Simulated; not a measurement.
# GeAs (quartet): PBE, BLYP, r2SCAN, B97M-V, PBE0, B3LYP, wB97M-V, B2PLYP over vertical spin and charge gaps, def2-QZVPP, part 2 of 3

Gaussian basis; def2-QZVPP, all electrons in the functionals, frozen cores in the correlation of double hybrids and RPA. Earlier steps stand in the parts before.

## (14) B97M-V, charge 0, quartet

Contents of in.yaml:

```yaml
crystal:
  periodic: [false, false, false]
  atoms:
    - {symbol: Ge, position_ang: [0.000000, 0.000000, 0.000000]}
    - {symbol: As, position_ang: [0.000000, 0.000000, 2.531100]}
basis:
  gaussian: {orbitals: "def2-QZVPP.json"}
magnetization: {spin_polarized: true, initial_magnetization: 3}
hamiltonian: {xc: {name: B97M-V}}
```

Command:

```bash
dft run in.yaml --threads 1 --pin off --events-out ev --progress --plain --max-ram 2393MiB
```

Standard output (excerpt; [...] marks lines left out):

```text
Functional definition: B97M-V
  name "B97M-V"
  cite "Mardirossian & Head-Gordon, J. Chem. Phys. 142, 074111 (2015) doi:10.1063/1.4907719"
  cite "Becke, J. Chem. Phys. 107, 8554 (1997) doi:10.1063/1.475007"
  cite "Vydrov & Van Voorhis, J. Chem. Phys. 133, 244103 (2010) doi:10.1063/1.3521275"
  # Of w^i u^j: cxij and so on, Table III.
[...]
  gx(w, u) = cx00 + cx01*u + cx02*u^2 + (cx10 + cx11*u)*w
[...]
      + integral(e_c_pw_mod_opposite_spin*gos(b97_w_opposite, b97_u_opposite)) + vv10(b, c)
988 factors; their error is unknown
[...]
mean field -117337.25675816 eV, -4312.0646518132 hartree, gradient 1.6e-5 eV, S^2 3.761126; 11 other end points of the search recorded, 0 dependent functions left out
reference -117337.25680367 eV, -4312.0646534856 hartree; 34, 31 occupied and 144, 147 virtual orbitals, 988 factors
Total energy: -117337.25680367 eV, -4312.0646534856 hartree
```

Wall time 1.7 min (1 thread of Arm Neoverse V1, shared host); peak memory 0.51 GiB.

From the report: ⟨S²⟩ of the determinant 3.761 (pure quartet: 3.75).

## (15) B97M-V, charge 0, sextet

Changes to in.yaml since step 14:

```diff
@@ -7,3 +7,3 @@
   gaussian: {orbitals: "def2-QZVPP.json"}
-magnetization: {spin_polarized: true, initial_magnetization: 3}
+magnetization: {spin_polarized: true, initial_magnetization: 5}
 hamiltonian: {xc: {name: B97M-V}}
```

Launched as before.

Standard output (excerpt; [...] marks lines left out):

```text
Functional definition: B97M-V
  name "B97M-V"
  cite "Mardirossian & Head-Gordon, J. Chem. Phys. 142, 074111 (2015) doi:10.1063/1.4907719"
  cite "Becke, J. Chem. Phys. 107, 8554 (1997) doi:10.1063/1.475007"
  cite "Vydrov & Van Voorhis, J. Chem. Phys. 133, 244103 (2010) doi:10.1063/1.3521275"
  # Of w^i u^j: cxij and so on, Table III.
[...]
  gx(w, u) = cx00 + cx01*u + cx02*u^2 + (cx10 + cx11*u)*w
[...]
  gos(w, u) = cos00 + cos01*u + cos03*u^3 + cos10*w + cos32*w^3*u^2
[...]
      + integral(e_c_pw_mod_opposite_spin*gos(b97_w_opposite, b97_u_opposite)) + vv10(b, c)
988 factors; their error is unknown
[...]
mean field -117335.70684936 eV, -4312.0076937153 hartree, gradient 4.2e-5 eV, S^2 8.754342; 0 other end points of the search recorded, 0 dependent functions left out
reference -117335.70689808 eV, -4312.0076955058 hartree; 35, 30 occupied and 143, 148 virtual orbitals, 988 factors
Total energy: -117335.70689808 eV, -4312.0076955058 hartree
```

It took 18 s on 1 thread of Arm Neoverse V1, shared host; peak memory 0.32 GiB.

From the report: ⟨S²⟩ of the determinant 8.754 (pure sextet: 8.75).

From charge 0, quartet: +149.5 kJ/mol.

## (16) B97M-V, charge 1, triplet

Changes to in.yaml since step 15:

```diff
@@ -7,3 +7,4 @@
   gaussian: {orbitals: "def2-QZVPP.json"}
-magnetization: {spin_polarized: true, initial_magnetization: 5}
+total_charge: 1
+magnetization: {spin_polarized: true, initial_magnetization: 2}
 hamiltonian: {xc: {name: B97M-V}}
```

The command is unchanged.

Standard output (excerpt; [...] marks lines left out):

```text
Functional definition: B97M-V
  name "B97M-V"
  cite "Mardirossian & Head-Gordon, J. Chem. Phys. 142, 074111 (2015) doi:10.1063/1.4907719"
  cite "Becke, J. Chem. Phys. 107, 8554 (1997) doi:10.1063/1.475007"
  cite "Vydrov & Van Voorhis, J. Chem. Phys. 133, 244103 (2010) doi:10.1063/1.3521275"
  # Of w^i u^j: cxij and so on, Table III.
[...]
  gx(w, u) = cx00 + cx01*u + cx02*u^2 + (cx10 + cx11*u)*w
[...]
  gos(w, u) = cos00 + cos01*u + cos03*u^3 + cos10*w + cos32*w^3*u^2
[...]
      + integral(e_c_pw_mod_opposite_spin*gos(b97_w_opposite, b97_u_opposite)) + vv10(b, c)
988 factors; their error is unknown
[...]
mean field -117330.47017619 eV, -4311.8152495258 hartree, gradient 1.9e-5 eV, S^2 2.006379; 4 other end points of the search recorded, 0 dependent functions left out
reference -117330.47022865 eV, -4311.8152514539 hartree; 33, 31 occupied and 145, 147 virtual orbitals, 988 factors
Total energy: -117330.47022865 eV, -4311.8152514539 hartree
```

Wall time 51 s (1 thread of Arm Neoverse V1, shared host); peak memory 0.46 GiB.

From the report: ⟨S²⟩ of the determinant 2.006 (pure triplet: 2.00).

From charge 0, quartet: +654.8 kJ/mol.

## (17) B97M-V, charge 1, quintet

Changes to in.yaml since step 16:

```diff
@@ -8,3 +8,3 @@
 total_charge: 1
-magnetization: {spin_polarized: true, initial_magnetization: 2}
+magnetization: {spin_polarized: true, initial_magnetization: 4}
 hamiltonian: {xc: {name: B97M-V}}
```

The command is unchanged.

Standard output (excerpt; [...] marks lines left out):

```text
Functional definition: B97M-V
  name "B97M-V"
  cite "Mardirossian & Head-Gordon, J. Chem. Phys. 142, 074111 (2015) doi:10.1063/1.4907719"
  cite "Becke, J. Chem. Phys. 107, 8554 (1997) doi:10.1063/1.475007"
  cite "Vydrov & Van Voorhis, J. Chem. Phys. 133, 244103 (2010) doi:10.1063/1.3521275"
  # Of w^i u^j: cxij and so on, Table III.
[...]
  gx(w, u) = cx00 + cx01*u + cx02*u^2 + (cx10 + cx11*u)*w
[...]
  gos(w, u) = cos00 + cos01*u + cos03*u^3 + cos10*w + cos32*w^3*u^2
[...]
      + integral(e_c_pw_mod_opposite_spin*gos(b97_w_opposite, b97_u_opposite)) + vv10(b, c)
988 factors; their error is unknown
[...]
mean field -117328.86383516 eV, -4311.7562175819 hartree, gradient 1.3e-5 eV, S^2 6.003619; 1 other end points of the search recorded, 0 dependent functions left out
reference -117328.86389251 eV, -4311.7562196895 hartree; 34, 30 occupied and 144, 148 virtual orbitals, 988 factors
Total energy: -117328.86389251 eV, -4311.7562196895 hartree
```

Run time: 27 s. Hardware: 1 thread of Arm Neoverse V1, shared host; peak memory 0.43 GiB.

From the report: ⟨S²⟩ of the determinant 6.004 (pure quintet: 6.00).

From charge 0, quartet: +809.8 kJ/mol.

## (18) PBE0, charge 0, quartet

Contents of in.yaml:

```yaml
crystal:
  periodic: [false, false, false]
  atoms:
    - {symbol: Ge, position_ang: [0.000000, 0.000000, 0.000000]}
    - {symbol: As, position_ang: [0.000000, 0.000000, 2.531100]}
basis:
  gaussian: {orbitals: "def2-QZVPP.json"}
magnetization: {spin_polarized: true, initial_magnetization: 3}
hamiltonian: {xc: {name: PBE0}}
output: {orbitals: {seedname: orbitals}}
```

Launched as before.

Standard output (excerpt; [...] marks lines left out):

```text
Functional definition: PBE0
  name "PBE0"
  cite "Adamo & Barone, J. Chem. Phys. 110, 6158 (1999) doi:10.1063/1.478522"
  cite "Perdew, Burke & Ernzerhof, Phys. Rev. Lett. 77, 3865 (1996) doi:10.1103/PhysRevLett.77.3865"
  parent pbe
[...]
1104 factors; their error is unknown
[...]
mean field -117344.98814650 eV, -4312.3487750940 hartree, gradient 2.4e-5 eV, S^2 3.759872; 3 other end points of the search recorded, 0 dependent functions left out
reference -117344.98817043 eV, -4312.3487759735 hartree; 34, 31 occupied and 144, 147 virtual orbitals, 1104 factors
Total energy: -117344.98817043 eV, -4312.3487759735 hartree
```

Wall time 22 s (1 thread of Arm Neoverse V1, shared host); peak memory 0.5 GiB.

From the report: ⟨S²⟩ of the determinant 3.760 (pure quartet: 3.75).

## (19) PBE0, charge 0, sextet

Changes to in.yaml since step 18:

```diff
@@ -7,3 +7,3 @@
   gaussian: {orbitals: "def2-QZVPP.json"}
-magnetization: {spin_polarized: true, initial_magnetization: 3}
+magnetization: {spin_polarized: true, initial_magnetization: 5}
 hamiltonian: {xc: {name: PBE0}}
```

Launched as before.

Standard output (excerpt; [...] marks lines left out):

```text
Functional definition: PBE0
  name "PBE0"
  cite "Adamo & Barone, J. Chem. Phys. 110, 6158 (1999) doi:10.1063/1.478522"
  cite "Perdew, Burke & Ernzerhof, Phys. Rev. Lett. 77, 3865 (1996) doi:10.1103/PhysRevLett.77.3865"
  parent pbe
[...]
1104 factors; their error is unknown
[...]
mean field -117343.56047251 eV, -4312.2963090427 hartree, gradient 8.0e-5 eV, S^2 8.753921; 0 other end points of the search recorded, 0 dependent functions left out
reference -117343.56049882 eV, -4312.2963100096 hartree; 35, 30 occupied and 143, 148 virtual orbitals, 1104 factors
Total energy: -117343.56049882 eV, -4312.2963100096 hartree
```

Wall time 9.5 s (1 thread of Arm Neoverse V1, shared host); peak memory 0.5 GiB.

From the report: ⟨S²⟩ of the determinant 8.754 (pure sextet: 8.75).

From charge 0, quartet: +137.7 kJ/mol.

## (20) PBE0, charge 1, triplet

Changes to in.yaml since step 19:

```diff
@@ -7,3 +7,4 @@
   gaussian: {orbitals: "def2-QZVPP.json"}
-magnetization: {spin_polarized: true, initial_magnetization: 5}
+total_charge: 1
+magnetization: {spin_polarized: true, initial_magnetization: 2}
 hamiltonian: {xc: {name: PBE0}}
```

Launched as before.

Standard output (excerpt; [...] marks lines left out):

```text
Functional definition: PBE0
  name "PBE0"
  cite "Adamo & Barone, J. Chem. Phys. 110, 6158 (1999) doi:10.1063/1.478522"
  cite "Perdew, Burke & Ernzerhof, Phys. Rev. Lett. 77, 3865 (1996) doi:10.1103/PhysRevLett.77.3865"
  parent pbe
[...]
1104 factors; their error is unknown
[...]
mean field -117338.04708227 eV, -4312.0936956886 hartree, gradient 9.9e-6 eV, S^2 2.005828; 1 other end points of the search recorded, 0 dependent functions left out
reference -117338.04711039 eV, -4312.0936967220 hartree; 33, 31 occupied and 145, 147 virtual orbitals, 1104 factors
Total energy: -117338.04711039 eV, -4312.0936967220 hartree
```

Run time: 15 s. Hardware: 1 thread of Arm Neoverse V1, shared host; peak memory 0.5 GiB.

From the report: ⟨S²⟩ of the determinant 2.006 (pure triplet: 2.00).

From charge 0, quartet: +669.7 kJ/mol.

## (21) PBE0, charge 1, quintet

Changes to in.yaml since step 20:

```diff
@@ -8,3 +8,3 @@
 total_charge: 1
-magnetization: {spin_polarized: true, initial_magnetization: 2}
+magnetization: {spin_polarized: true, initial_magnetization: 4}
 hamiltonian: {xc: {name: PBE0}}
```

Launched as before.

Standard output (excerpt; [...] marks lines left out):

```text
Functional definition: PBE0
  name "PBE0"
  cite "Adamo & Barone, J. Chem. Phys. 110, 6158 (1999) doi:10.1063/1.478522"
  cite "Perdew, Burke & Ernzerhof, Phys. Rev. Lett. 77, 3865 (1996) doi:10.1103/PhysRevLett.77.3865"
  parent pbe
[...]
1104 factors; their error is unknown
[...]
mean field -117336.56115118 eV, -4312.0390887281 hartree, gradient 2.9e-5 eV, S^2 6.004663; 0 other end points of the search recorded, 0 dependent functions left out
reference -117336.56118232 eV, -4312.0390898725 hartree; 34, 30 occupied and 144, 148 virtual orbitals, 1104 factors
Total energy: -117336.56118232 eV, -4312.0390898725 hartree
```

It took 10 s on 1 thread of Arm Neoverse V1, shared host; peak memory 0.49 GiB.

From the report: ⟨S²⟩ of the determinant 6.005 (pure quintet: 6.00).

From charge 0, quartet: +813.1 kJ/mol.

## (22) B3LYP, charge 0, quartet

Contents of in.yaml:

```yaml
crystal:
  periodic: [false, false, false]
  atoms:
    - {symbol: Ge, position_ang: [0.000000, 0.000000, 0.000000]}
    - {symbol: As, position_ang: [0.000000, 0.000000, 2.531100]}
basis:
  gaussian: {orbitals: "def2-QZVPP.json"}
magnetization: {spin_polarized: true, initial_magnetization: 3}
hamiltonian: {xc: {name: B3LYP}}
```

Same command.

Standard output (excerpt; [...] marks lines left out):

```text
Functional definition: B3LYP
  name "B3LYP"
  cite "Stephens, Devlin, Chabalowski & Frisch, J. Phys. Chem. 98, 11623 (1994) doi:10.1021/j100096a001"
  cite "Becke, Phys. Rev. A 38, 3098 (1988) doi:10.1103/PhysRevA.38.3098"
  cite "Lee, Yang & Parr, Phys. Rev. B 37, 785 (1988) doi:10.1103/PhysRevB.37.785"
  cite "Vosko, Wilk & Nusair, Can. J. Phys. 58, 1200 (1980) doi:10.1139/p80-159"
[...]
1077 factors; their error is unknown
[...]
mean field -117361.96135332 eV, -4312.9725289400 hartree, gradient 1.3e-5 eV, S^2 3.756153; 3 other end points of the search recorded, 0 dependent functions left out
reference -117361.96153481 eV, -4312.9725356096 hartree; 34, 31 occupied and 144, 147 virtual orbitals, 1077 factors
Total energy: -117361.96153481 eV, -4312.9725356096 hartree
```

Run time: 23 s. Hardware: 1 thread of Arm Neoverse V1, shared host; peak memory 0.49 GiB.

From the report: ⟨S²⟩ of the determinant 3.756 (pure quartet: 3.75).

## (23) B3LYP, charge 0, sextet

Changes to in.yaml since step 22:

```diff
@@ -7,3 +7,3 @@
   gaussian: {orbitals: "def2-QZVPP.json"}
-magnetization: {spin_polarized: true, initial_magnetization: 3}
+magnetization: {spin_polarized: true, initial_magnetization: 5}
 hamiltonian: {xc: {name: B3LYP}}
```

The command is unchanged.

Standard output (excerpt; [...] marks lines left out):

```text
Functional definition: B3LYP
  name "B3LYP"
  cite "Stephens, Devlin, Chabalowski & Frisch, J. Phys. Chem. 98, 11623 (1994) doi:10.1021/j100096a001"
  cite "Becke, Phys. Rev. A 38, 3098 (1988) doi:10.1103/PhysRevA.38.3098"
  cite "Lee, Yang & Parr, Phys. Rev. B 37, 785 (1988) doi:10.1103/PhysRevB.37.785"
  cite "Vosko, Wilk & Nusair, Can. J. Phys. 58, 1200 (1980) doi:10.1139/p80-159"
[...]
1077 factors; their error is unknown
[...]
mean field -117360.28196056 eV, -4312.9108123944 hartree, gradient 4.4e-5 eV, S^2 8.752347; 0 other end points of the search recorded, 0 dependent functions left out
reference -117360.28214184 eV, -4312.9108190563 hartree; 35, 30 occupied and 143, 148 virtual orbitals, 1077 factors
Total energy: -117360.28214184 eV, -4312.9108190563 hartree
```

It took 10 s on 1 thread of Arm Neoverse V1, shared host; peak memory 0.49 GiB.

From the report: ⟨S²⟩ of the determinant 8.752 (pure sextet: 8.75).

From charge 0, quartet: +162.0 kJ/mol.

## (24) B3LYP, charge 1, triplet

Changes to in.yaml since step 23:

```diff
@@ -7,3 +7,4 @@
   gaussian: {orbitals: "def2-QZVPP.json"}
-magnetization: {spin_polarized: true, initial_magnetization: 5}
+total_charge: 1
+magnetization: {spin_polarized: true, initial_magnetization: 2}
 hamiltonian: {xc: {name: B3LYP}}
```

The command is unchanged.

Standard output (excerpt; [...] marks lines left out):

```text
Functional definition: B3LYP
  name "B3LYP"
  cite "Stephens, Devlin, Chabalowski & Frisch, J. Phys. Chem. 98, 11623 (1994) doi:10.1021/j100096a001"
  cite "Becke, Phys. Rev. A 38, 3098 (1988) doi:10.1103/PhysRevA.38.3098"
  cite "Lee, Yang & Parr, Phys. Rev. B 37, 785 (1988) doi:10.1103/PhysRevB.37.785"
  cite "Vosko, Wilk & Nusair, Can. J. Phys. 58, 1200 (1980) doi:10.1139/p80-159"
[...]
1077 factors; their error is unknown
[...]
mean field -117355.12751432 eV, -4312.7213899889 hartree, gradient 1.8e-5 eV, S^2 2.003539; 1 other end points of the search recorded, 0 dependent functions left out
reference -117355.12771008 eV, -4312.7213971828 hartree; 33, 31 occupied and 145, 147 virtual orbitals, 1077 factors
Total energy: -117355.12771008 eV, -4312.7213971828 hartree
```

Wall time 15 s (1 thread of Arm Neoverse V1, shared host); peak memory 0.49 GiB.

From the report: ⟨S²⟩ of the determinant 2.004 (pure triplet: 2.00).

From charge 0, quartet: +659.4 kJ/mol.

(Continued in part 3 of 3.)
